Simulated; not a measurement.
# Be3Bi2: one candidate of a structure search

Aim: relax a trial structure of Be3Bi2 and see where it ends.

Method: DFT PBE, scalar-relativistic, plane waves, PAW.

### 1 The starting structure

It takes space group R32 (No. 155, trigonal). Conventional cell: a = 5.919 Å, b = 5.919 Å, c = 7.117 Å, α = 90.00°, β = 90.00°, γ = 120.00°. Around Be (site symmetry 2) lie 4 Bi at 2.34 to 2.35 Å and 4 Be at 2.53 Å. Bi (site symmetry 3) is surrounded by 6 Be at 2.34 to 2.35 Å.

Structure file:

```
CELL_PARAMETERS angstrom
2.95971 1.70879 2.37234
-2.95971 1.70879 2.37234
0.00000 -3.41758 2.37234
ATOMIC_POSITIONS crystal
Be 0.24677 0.75323 0.00000
Be 0.00000 0.24677 0.75323
Be 0.75323 0.00000 0.24677
Bi 0.25788 0.25788 0.25788
Bi 0.74212 0.74212 0.74212
```

The cell is invented: species swapped into a database cell of Ni3Se2 (R32, No. 155), with Be on the Ni sites and Bi on the Se sites. The dimensions are guesses.

### 2 A first look at the guess

input.yaml reads:

```yaml
crystal:
  lattice:
    - [2.95971148, 1.70879022, 2.37234257]
    - [-2.95971148, 1.70879022, 2.37234257]
    - [0.0, -3.41758044, 2.37234257]
  atoms:
    - { symbol: Be, position: [0.24677157, 0.75322843, 0.0] }
    - { symbol: Be, position: [0.0, 0.24677157, 0.75322843] }
    - { symbol: Be, position: [0.75322843, 0.0, 0.24677157] }
    - { symbol: Bi, position: [0.25788435, 0.25788435, 0.25788435] }
    - { symbol: Bi, position: [0.74211565, 0.74211565, 0.74211565] }
basis:
  ecutwfc: 420
kpoints:
  mp_grid: { grid: [6, 6, 6] }
hamiltonian:
  xc: pbe
scf:
  occupations: { method: gaussian, width: 0.1 }
  lower_state_search: "off"
output:
  forces: true
  stress: true
  eigenvalues: true
```

Started as:

```console
$ dft run input.yaml --threads 1 --pin off --max-ram 2560MiB --backend cpu --events-out ev --progress --plain --runs-dir out
```

What it wrote, shortened:

```text
Warning: RAYON_NUM_THREADS=1 ignored (pool sized by the plan → 1); use --threads N
[...]
Pseudopotentials: kind: paw
Pseudopotential: Be, paw, valence charge 2, recommended cutoff 420 eV (normal), Be.paw
Pseudopotential: Bi, paw, valence charge 15, recommended cutoff 420 eV (normal), Bi.paw
Functional definition: PBE
[...]
Crystal: 5 atoms, lattice volume = 71.989 Å³
Basis set: ecut = 420 eV, 1363 PW (Γ), exchange–correlation on 60×60×60 points (8 copies of the dense FFT grid, shifted against one another)
Bands: 23, of which v1, the nominal top of the filled ones, is band 18 counted from 1 (17 counted from 0)
Symmetry: 6 space group operations
Space group: R32 (ITA 155), of the structure as read, at distance tolerance 4.2e-5 Å
k-points: 32 of 216 (time reversal used)
[...]
SCF iter   1: F=—  HF=-25066.165180 eV  |F-HF|=—  |Δ(HF+E_count)|=         —  Δρ=3.07e-3  dr2=1.04e-2  ethr=1.77e-3  ⟨swp⟩=7.4  Hψ=4351  notcnv=0
[...]
SCF iter   6: F=-25066.161330 eV  HF=-25066.161330 eV  |F-HF|=1.21e-8  |Δ(HF+E_count)|=   1.14e-8  Δρ=4.38e-6  dr2=1.65e-8  ethr=2.78e-10  ⟨swp⟩=8.9  Hψ=3627  notcnv=0
[...]
SCF converged after 6 iterations
Free energy (F): -25066.161330 eV
[...]
E sigma→0 (E₀):  -25066.159392 eV
Entropy (-TS):   -0.003876 eV (-0.775 meV/atom)
Fermi energy:    13.383765 eV
[...]
--- Forces (eV/Å), atoms counted from 1 ---
  atom   1  Be     0.13558273    -0.00000000     0.00000000
  atom   2  Be    -0.06779137     0.11741809    -0.00000000
  atom   3  Be    -0.06779137    -0.11741809     0.00000000
  atom   4  Bi     0.00000000    -0.00000000     2.97907236
  atom   5  Bi    -0.00000000     0.00000000    -2.97907236
[...]
--- Stress (GPa, compression-positive) ---
       33.636714      -0.000000      -0.000000
       -0.000000      33.636714       0.000000
       -0.000000       0.000000      41.334309
  P = ⅓ Tr σ = 36.2026 GPa (362.026 kbar)
--- Band table (eV; the first three rows and the last of 32) ---
  k-point 0: bands = ["-9.5172", "-9.5154", "-9.5154", "-9.4774", "-9.4774", "-9.4046", "-9.4046", "-9.3368", "-9.3308", "-9.3308", "-1.2830", "3.2536", "8.0574", "8.2420", "8.2420", "12.4402", "12.4402", "14.3307", "14.3307", "14.7985", "17.4345", "18.2827", "18.2827"]
[...]
```

Run time: 9.2 s. Hardware: 1 thread of Arm Neoverse N1, shared host; peak memory 0.3 GiB.

Read-out: pressure 36.2 GPa, largest force 2.98 eV/Å, gap on this mesh none (metal). A cheap, loose relaxation comes first.

### 3 Rough relaxation on the coarse mesh

input.yaml: that of step 2 with these lines changed.

```diff
@@ -24 +24,6 @@
   eigenvalues: true
+relax:
+  adjacent_minimum: "off"
+  f_tol: 0.04
+  max_steps: 70
+  cell: { stress_tol: 0.4 }
```

Started as:

```console
$ dft run input.yaml --threads 1 --pin off --max-ram 2560MiB --backend cpu --events-out ev --progress --plain --runs-dir out
```

What it wrote:

```text
Warning: RAYON_NUM_THREADS=1 ignored (pool sized by the plan → 1); use --threads N
Engine: dft, aarch64-unknown-linux-gnu
[... 4 set-up lines as earlier in the session ...]
  parameter kappa = 0.804
  parameter beta = 0.06672455060314922
  exchange = pbe_x(kappa = kappa, mu = beta*pi^2/3)
  correlation = pbe_c(beta = beta)
Crystal: 5 atoms, lattice volume = 71.989 Å³
Basis set: ecut = 420 eV, 1363 PW (Γ), exchange–correlation on 60×60×60 points (8 copies of the dense FFT grid, shifted against one another)
Bands: 23, of which v1, the nominal top of the filled ones, is band 18 counted from 1 (17 counted from 0)
[... 2 set-up lines as earlier in the session ...]
k-points: 32 of 216 (time reversal used)
Non-local potential: Be, projectors of the file, l = 0: 2, l = 1: 2, l = 2: 1
Non-local potential: Bi, projectors of the file, l = 0: 2, l = 1: 2, l = 2: 2, l = 3: 2
PAW form: soft (Blöchl's): semilocal exchange-correlation on the pseudo side does not see the compensation charge
PAW one-centre angular grid: Be, 110 points (default); XC on 64 Gauss nodes
PAW one-centre angular grid: Bi, 590 points (default); XC on 64 Gauss nodes
Initial density: superposition of atomic densities (neutral atoms: chi_scale 0, normalization atom), corrected by the library's trained network
Initial wavefunctions: pseudopotential atomic-orbital guess
Functional: x = pbe(κ = 0.804, μ = 0.2195149727645171), c = pbe(β = 0.06672455060314922)
SCF iter   1: F=—  HF=-25066.165178 eV  |F-HF|=—  |Δ(HF+E_count)|=         —  Δρ=3.07e-3  dr2=1.04e-2  ethr=1.77e-3  ⟨swp⟩=7.4  Hψ=4351  notcnv=0
preconditioner: auto → Resta (q_TF=auto, 2.431 Å⁻¹)  ε∞=2.9  [insulator: Δε(μ)=0.391 eV  Ē_g=18.968 eV  σ=0.100 eV  W_gap=0.54  n_scr=18 (ndim 8)  ℏωp=26.3 eV  f_vac=0.000  D(μ)=0.76/eV (n_scr^D=0)  ε∞_Penn≈2.9]
SCF iter   2: F=—  HF=-25066.161617 eV  |F-HF|=—  |Δ(HF+E_count)|=   3.56e-3  Δρ=1.63e-3  dr2=1.96e-3  ethr=2.88e-5  ⟨swp⟩=2.4  Hψ=1458  notcnv=0
SCF iter   3: F=—  HF=-25066.161296 eV  |F-HF|=—  |Δ(HF+E_count)|=   3.22e-4  Δρ=4.10e-4  dr2=1.17e-4  ethr=5.44e-6  ⟨swp⟩=2.7  Hψ=1160  notcnv=0
SCF iter   4: F=—  HF=-25066.161281 eV  |F-HF|=—  |Δ(HF+E_count)|=   1.48e-5  Δρ=1.27e-4  dr2=7.82e-6  ethr=3.26e-7  ⟨swp⟩=2.4  Hψ=1110  notcnv=0
SCF iter   5: F=—  HF=-25066.161330 eV  |F-HF|=—  |Δ(HF+E_count)|=   4.93e-5  Δρ=1.54e-5  dr2=1.94e-7  ethr=2.17e-8  ⟨swp⟩=2.2  Hψ=1209  notcnv=0
SCF iter   6: F=-25066.161330 eV  HF=-25066.161330 eV  |F-HF|=1.21e-8  |Δ(HF+E_count)|=   1.12e-8  Δρ=4.38e-6  dr2=1.65e-8  ethr=2.78e-10  ⟨swp⟩=8.9  Hψ=3628  notcnv=0
SCF 1 converged in 6 iterations: F = -25066.161330 eV  dr2 = 1.65e-8
relax step   1: F+E_penalty+E_count = -25066.16132997 eV  Δ(F+E_penalty+E_count) = +0.000e0 eV  max|allowed force component| = 2.979e0 eV/Å  Δτ_max = 0.0000 Å  P = +36.203 GPa  Ω = 71.989 Å³  (6 SCF iters, dr2 threshold 1.00e-7 eV, accepted)
Crystal: 5 atoms, lattice volume = 82.430 Å³
Basis set: ecut = 420 eV, 1611 PW (Γ), exchange–correlation on 60×60×60 points (8 copies of the dense FFT grid, shifted against one another)
Initial density: handed on by an earlier stage of this run
Initial wavefunctions: those handed on with the density
iter 1 solved again at ethr=6.30e-4 eV; its pass at ethr=3.10e-3 eV (dr2=2.27e-1 eV) is discarded
SCF iter   1: F=—  HF=-25068.207733 eV  |F-HF|=—  |Δ(HF+E_count)|=         —  Δρ=1.17e-2  dr2=2.32e-1  ethr=6.30e-4  ⟨swp⟩=1.0  Hψ=5330  notcnv=0
preconditioner: auto → Kerker (q_TF=auto, 2.376 Å⁻¹)  [metal: Δε(μ)=0.055 eV  Ē_g=18.488 eV  σ=0.100 eV  W_gap=0.29  n_scr=18 (ndim 8)  ℏωp=24.5 eV  f_vac=0.000  D(μ)=0.62/eV (n_scr^D=0)]
SCF iter   2: F=—  HF=-25068.155663 eV  |F-HF|=—  |Δ(HF+E_count)|=   5.21e-2  Δρ=6.99e-3  dr2=8.59e-2  ethr=6.30e-4  ⟨swp⟩=2.0  Hψ=891  notcnv=0
SCF iter   3: F=—  HF=-25068.128508 eV  |F-HF|=—  |Δ(HF+E_count)|=   2.72e-2  Δρ=1.18e-3  dr2=2.39e-3  ethr=2.39e-4  ⟨swp⟩=2.0  Hψ=1085  notcnv=0
SCF iter   4: F=—  HF=-25068.128188 eV  |F-HF|=—  |Δ(HF+E_count)|=   3.20e-4  Δρ=4.31e-4  dr2=2.89e-4  ethr=6.64e-6  ⟨swp⟩=2.0  Hψ=927  notcnv=0
SCF iter   5: F=—  HF=-25068.128186 eV  |F-HF|=—  |Δ(HF+E_count)|=   2.21e-6  Δρ=8.30e-5  dr2=8.31e-6  ethr=8.03e-7  ⟨swp⟩=2.0  Hψ=991  notcnv=0
SCF iter   6: F=-25068.128187 eV  HF=-25068.128187 eV  |F-HF|=1.29e-7  |Δ(HF+E_count)|=   1.02e-6  Δρ=1.61e-5  dr2=2.00e-7  ethr=1.39e-9  ⟨swp⟩=5.6  Hψ=4329  notcnv=0
SCF 2 converged in 6 iterations: F = -25068.128187 eV  dr2 = 2.00e-7
relax step   2: F+E_penalty+E_count = -25068.12818683 eV  Δ(F+E_penalty+E_count) = -1.967e0 eV  max|allowed force component| = 9.417e-1 eV/Å  Δτ_max = 0.1027 Å  P = +14.065 GPa  Ω = 82.430 Å³  energy of the carried Pulay correction = -2.899e-3 eV  (6 SCF iters, dr2 threshold 5.00e-7 eV, accepted)
Crystal: 5 atoms, lattice volume = 89.301 Å³
Basis set: ecut = 420 eV, 1755 PW (Γ), exchange–correlation on 60×60×60 points (8 copies of the dense FFT grid, shifted against one another)
iter 1 solved again at ethr=1.43e-4 eV; its pass at ethr=3.10e-3 eV (dr2=5.13e-2 eV) is discarded
SCF iter   1: F=—  HF=-25068.736922 eV  |F-HF|=—  |Δ(HF+E_count)|=         —  Δρ=6.11e-3  dr2=5.14e-2  ethr=1.43e-4  ⟨swp⟩=1.0  Hψ=5117  notcnv=0
preconditioner: auto → Resta (q_TF=auto, 2.345 Å⁻¹)  ε∞=2.7  [insulator: Δε(μ)=0.273 eV  Ē_g=17.937 eV  σ=0.100 eV  W_gap=0.88  n_scr=18 (ndim 8)  ℏωp=23.6 eV  f_vac=0.000  D(μ)=0.25/eV (n_scr^D=0)  ε∞_Penn≈2.7]
SCF iter   2: F=—  HF=-25068.723610 eV  |F-HF|=—  |Δ(HF+E_count)|=   1.33e-2  Δρ=3.08e-3  dr2=1.23e-2  ethr=1.43e-4  ⟨swp⟩=2.3  Hψ=954  notcnv=0
SCF iter   3: F=—  HF=-25068.720338 eV  |F-HF|=—  |Δ(HF+E_count)|=   3.27e-3  Δρ=5.40e-4  dr2=3.08e-4  ethr=3.41e-5  ⟨swp⟩=2.0  Hψ=925  notcnv=0
SCF iter   4: F=—  HF=-25068.720673 eV  |F-HF|=—  |Δ(HF+E_count)|=   3.35e-4  Δρ=1.47e-4  dr2=2.47e-5  ethr=8.56e-7  ⟨swp⟩=2.2  Hψ=1287  notcnv=0
SCF iter   5: F=—  HF=-25068.720681 eV  |F-HF|=—  |Δ(HF+E_count)|=   8.26e-6  Δρ=2.68e-5  dr2=6.95e-7  ethr=6.86e-8  ⟨swp⟩=2.0  Hψ=990  notcnv=0
SCF iter   6: F=-25068.720681 eV  HF=-25068.720681 eV  |F-HF|=6.81e-9  |Δ(HF+E_count)|=   2.97e-7  Δρ=7.18e-6  dr2=6.09e-8  ethr=1.39e-9  ⟨swp⟩=7.2  Hψ=3745  notcnv=0
SCF 3 converged in 6 iterations: F = -25068.720681 eV  dr2 = 6.09e-8
relax step   3: F+E_penalty+E_count = -25068.72068140 eV  Δ(F+E_penalty+E_count) = -5.925e-1 eV  max|allowed force component| = 4.294e-1 eV/Å  Δτ_max = 0.0630 Å  P = +5.204 GPa  Ω = 89.301 Å³  energy of the carried Pulay correction = -4.604e-3 eV  (6 SCF iters, dr2 threshold 5.00e-7 eV, accepted)
[... 12 lines left out ...]
relax step   4: F+E_penalty+E_count = -25068.80502192 eV  Δ(F+E_penalty+E_count) = -8.434e-2 eV  max|allowed force component| = 7.114e-1 eV/Å  Δτ_max = 0.1903 Å  P = +1.569 GPa  Ω = 92.392 Å³  energy of the carried Pulay correction = -5.325e-3 eV  (7 SCF iters, dr2 threshold 5.00e-7 eV, accepted)
[... 11 lines left out ...]
relax step   5: F+E_penalty+E_count = -25068.90895399 eV  Δ(F+E_penalty+E_count) = -1.039e-1 eV  max|allowed force component| = 2.120e-1 eV/Å  Δτ_max = 0.1720 Å  P = -0.598 GPa  Ω = 96.151 Å³  energy of the carried Pulay correction = -6.167e-3 eV  (6 SCF iters, dr2 threshold 5.00e-7 eV, accepted)
[... 10 lines left out ...]
relax step   6: F+E_penalty+E_count = -25068.94585472 eV  Δ(F+E_penalty+E_count) = -3.690e-2 eV  max|allowed force component| = 8.967e-2 eV/Å  Δτ_max = 0.0379 Å  P = +0.062 GPa  Ω = 94.611 Å³  energy of the carried Pulay correction = -5.826e-3 eV  (5 SCF iters, dr2 threshold 5.00e-7 eV, accepted)
[... 9 lines left out ...]
relax step   7: F+E_penalty+E_count = -25068.94936356 eV  Δ(F+E_penalty+E_count) = -3.509e-3 eV  max|allowed force component| = 3.883e-2 eV/Å  Δτ_max = 0.0158 Å  P = -0.006 GPa  Ω = 94.579 Å³  energy of the carried Pulay correction = -5.819e-3 eV  (5 SCF iters, dr2 threshold 5.00e-7 eV, accepted)
[... 10 lines left out ...]
relax step   8: F+E_penalty+E_count = -25068.96870765 eV  Δ(F+E_penalty+E_count) = -1.934e-2 eV  max|allowed force component| = 4.093e-2 eV/Å  Δτ_max = 0.0000 Å  P = +0.349 GPa  Ω = 94.579 Å³  stress off target by 7.42e-1 GPa  SCF on the basis re-selected at this cell (its energy is not comparable with the rows above)  (5 SCF iters)
[... 9 lines left out ...]
relax step   9: F+E_penalty+E_count = -25068.96977152 eV  Δ(F+E_penalty+E_count) = -1.064e-3 eV  max|allowed force component| = 1.641e-2 eV/Å  Δτ_max = 0.0041 Å  P = -0.031 GPa  Ω = 95.139 Å³  energy of the carried Pulay correction = -1.161e-4 eV  (4 SCF iters, dr2 threshold 5.00e-7 eV, accepted)
iter 1 solved again at ethr=9.97e-7 eV; its pass at ethr=3.10e-3 eV (dr2=3.59e-4 eV) is discarded
SCF iter   1: F=—  HF=-25068.969885 eV  |F-HF|=—  |Δ(HF+E_count)|=         —  Δρ=3.20e-5  dr2=1.77e-7  ethr=9.97e-7  ⟨swp⟩=3.7  Hψ=6123  notcnv=0
eigensolver tolerance schedule: the retry pair's looser diagonalisation over-reported the residual by 2027.73 of it (diagonalisation noise at 1.87 of the residual, at the tolerance the schedule requests for it); recorded, not acted on — ethr = c·dr2/N_el stays at c = 1.0e-1
preconditioner: auto → Resta (q_TF=auto, 2.320 Å⁻¹)  ε∞=2.7  [insulator: Δε(μ)=0.273 eV  Ē_g=17.534 eV  σ=0.100 eV  W_gap=0.79  n_scr=20 (ndim 8)  ℏωp=22.8 eV  f_vac=0.000  D(μ)=0.22/eV (n_scr^D=0)  ε∞_Penn≈2.7]
SCF iter   2: F=—  HF=-25068.969873 eV  |F-HF|=—  |Δ(HF+E_count)|=   1.25e-5  Δρ=1.61e-5  dr2=4.44e-8  ethr=4.91e-10  ⟨swp⟩=2.5  Hψ=1506  notcnv=0
SCF iter   3: F=—  HF=-25068.969875 eV  |F-HF|=—  |Δ(HF+E_count)|=   1.63e-6  Δρ=3.27e-6  dr2=6.18e-9  ethr=1.23e-10  ⟨swp⟩=2.1  Hψ=928  notcnv=0
SCF iter   4: F=-25068.969875 eV  HF=-25068.969875 eV  |F-HF|=6.87e-9  |Δ(HF+E_count)|=   3.74e-8  Δρ=9.95e-7  dr2=1.26e-10  ethr=8.89e-12  ⟨swp⟩=6.5  Hψ=3317  notcnv=0
SCF 10 converged in 4 iterations: F = -25068.969875 eV  dr2 = 1.26e-10
relax step  10: F+E_penalty+E_count = -25068.96987456 eV  Δ(F+E_penalty+E_count) = -1.030e-4 eV  max|allowed force component| = 1.644e-2 eV/Å  Δτ_max = 0.0000 Å  P = -0.032 GPa  Ω = 95.139 Å³  stress off target by 3.22e-2 GPa  SCF on the basis re-selected at this cell (its energy is not comparable with the rows above)  (4 SCF iters)
basis re-selected at this cell: Δ(F+E_penalty+E_count) = -1.030e-4 eV, ΔP = -0.001 GPa vs the last step (what re-selecting the basis moved, of the pressure what is left beyond the Pulay correction that the steps carried, after the strain that the cell walked since its last selection, with what the two solves' SCF thresholds leave and, on support functions, any second-order correction that the steps lacked; it is no measure of the basis error at this ecutwfc). This SCF's stress stands 3.22e-2 GPa from its target on what of the cell is left free (relax.cell.stress_tol is 4.00e-1 GPa) and its largest allowed force component is 1.64e-2 eV/Å (relax.f_tol is 4.00e-2 eV/Å): within both
SCF converged after 4 iterations
Free energy (F): -25068.969875 eV
Harris-Foulkes:  -25068.969875 eV  (|F-HF|=6.87e-9)
Internal energy: -25068.968789 eV  (E = F + TS)
E sigma→0 (E₀):  -25068.969332 eV
Entropy (-TS):   -0.001086 eV (-0.217 meV/atom)
Fermi energy:    9.508400 eV
--- Per-component energies (eV) ---
  E_band       = -194.727959
  E_kinetic    = 661.012142
  E_local      = -3190.019550  (includes V_loc(G=0)·N_el)
  E_nonlocal   = 1131.504097
  E_hartree    = 1063.106914
  E_xc         = -357.420364
  E_vxc        = -345.638408  (∫ρ·V_xc dr)
  E_paw        = -21506.351642  (= ΣΔE_a)
  E_vpaw       = -577.799453  (= ΣTr[D̂ρ^β])
  E_aug_tail   = -0.000887  (compensation charges beyond the density's cutoff)
  E_ewald      = -2870.799499
  E_smearing   = -0.001086  (= −TS)
  E_closure    = -0.000000  (closes the sum)
  Σ components = -25068.969875   (vs F -25068.969875, Δ=0.00e0)
--- Forces (eV/Å), atoms counted from 1 ---
  atom   1  Be    -0.00610902     0.00000000    -0.00000000
  atom   2  Be     0.00305451    -0.00529057     0.00000000
  atom   3  Be     0.00305451     0.00529057    -0.00000000
  atom   4  Bi    -0.00000000    -0.00000000    -0.01644053
  atom   5  Bi    -0.00000000     0.00000000     0.01644053
  max |Σ_I F_I| component: 5.12e-17 eV/Å
--- Stress (GPa, compression-positive) ---
       -0.032236      -0.000000      -0.000000
       -0.000000      -0.032236       0.000000
       -0.000000       0.000000      -0.030291
  P = ⅓ Tr σ = -0.0316 GPa (-0.316 kbar)
--- Band table (eV; the first three rows and the last of 32) ---
  k-point 0: bands = ["-13.2664", "-13.2031", "-13.2031", "-13.1735", "-13.1735", "-13.1636", "-13.1319", "-13.1319", "-13.0983", "-13.0983", "-3.3453", "-0.4206", "4.5990", "5.6888", "5.6888", "8.0345", "8.0345", "9.6238", "10.9609", "10.9609", "11.1479", "11.8178", "13.1841"]
  k-point 1: bands = ["-13.2650", "-13.2046", "-13.1984", "-13.1755", "-13.1699", "-13.1640", "-13.1350", "-13.1300", "-13.1000", "-13.0985", "-3.1907", "-0.6395", "4.5734", "5.5327", "5.9231", "8.0520", "8.4613", "8.7275", "9.9343", "10.5074", "11.9004", "12.3375", "13.2097"]
  k-point 2: bands = ["-13.2619", "-13.2064", "-13.1894", "-13.1786", "-13.1651", "-13.1636", "-13.1403", "-13.1264", "-13.1034", "-13.0997", "-2.7495", "-1.2332", "4.6096", "5.8632", "6.4462", "7.0257", "7.9391", "8.0537", "9.8459", "10.4370", "12.0931", "12.6090", "13.7532"]
  k-point 31: bands = ["-13.2417", "-13.1990", "-13.1770", "-13.1770", "-13.1691", "-13.1691", "-13.1266", "-13.1266", "-13.1113", "-13.1113", "-1.4001", "-1.2778", "4.0675", "4.6325", "4.9024", "4.9024", "5.5827", "5.5827", "13.6164", "14.9778", "14.9778", "15.7941", "15.7941"]
--- Relaxed structure (8 steps of the walk, 8 accepted, 2 SCFs on fresh bases) ---
  F+E_penalty+E_count = -25068.96987456 eV   max|allowed force component| = 1.644e-2 eV/Å   (the final SCF, on the basis selected at the relaxed cell)
  cell:  # Å, volume = 95.1394 Å³
    - [3.163882794810957, 1.8266685832685319, 2.743652932022451]
    - [-3.163882794810957, 1.8266685832685319, 2.743652932022451]
    - [1.7449503089531133e-17, -3.6533371665370638, 2.743652932022451]
  atoms:
    - { symbol: Be, position: [0.21209474049946223, 0.7879052595005378, 5.551115123125783e-17] }
    - { symbol: Be, position: [1.1102230246251565e-16, 0.21209474049946223, 0.7879052595005378] }
    - { symbol: Be, position: [0.787905259500538, 5.551115123125783e-17, 0.21209474049946214] }
    - { symbol: Bi, position: [0.28967095549386507, 0.28967095549386507, 0.28967095549386507] }
    - { symbol: Bi, position: [0.710329044506135, 0.710329044506135, 0.710329044506135] }
```

Run time: 1.9 min. Hardware: 1 thread of Arm Neoverse N1, shared host; peak memory 0.35 GiB.

Step by step:

| step | energy from step 1 (eV/cell) | largest force component (eV/Å) | pressure (GPa) | volume (Å³) |
| --- | --- | --- | --- | --- |
| 1 | 0.0000 | 2.9791 | 36.20 | 71.99 |
| 2 | -1.9669 | 0.9417 | 14.07 | 82.43 |
| 3 | -2.5594 | 0.4294 | 5.20 | 89.30 |
| 4 | -2.6437 | 0.7114 | 1.57 | 92.39 |
| 5 | -2.7476 | 0.2120 | -0.60 | 96.15 |
| 6 | -2.7845 | 0.0897 | 0.06 | 94.61 |
| 7 | -2.7880 | 0.0388 | -0.01 | 94.58 |
| 8 | -2.8074 | 0.0409 | 0.35 | 94.58 |
| 9 | -2.8084 | 0.0164 | -0.03 | 95.14 |
| 10 | -2.8085 | 0.0164 | -0.03 | 95.14 |

Step 1 is the start. Steps 8, 10 each repeat the geometry before them on a plane-wave basis chosen anew, so the energy can jump there without any move.

Lengths and angles in the start's conventional setting:

|  | before | after | change |
| --- | --- | --- | --- |
| a (Å) | 5.919 | 6.328 | +6.9 % |
| b (Å) | 5.919 | 6.328 | +6.9 % |
| c (Å) | 7.117 | 8.231 | +15.7 % |
| volume (Å³/atom) | 14.40 | 19.03 | +32.2 % |
| shortest distance (Å) | 2.336 | 2.325 | -0.5 % |
| space group (0.01 Å) | R32 | R32 | same |

The run keeps the 6 symmetry operations of the start, so it could not have lowered the symmetry.

[end of part 1 of 2]
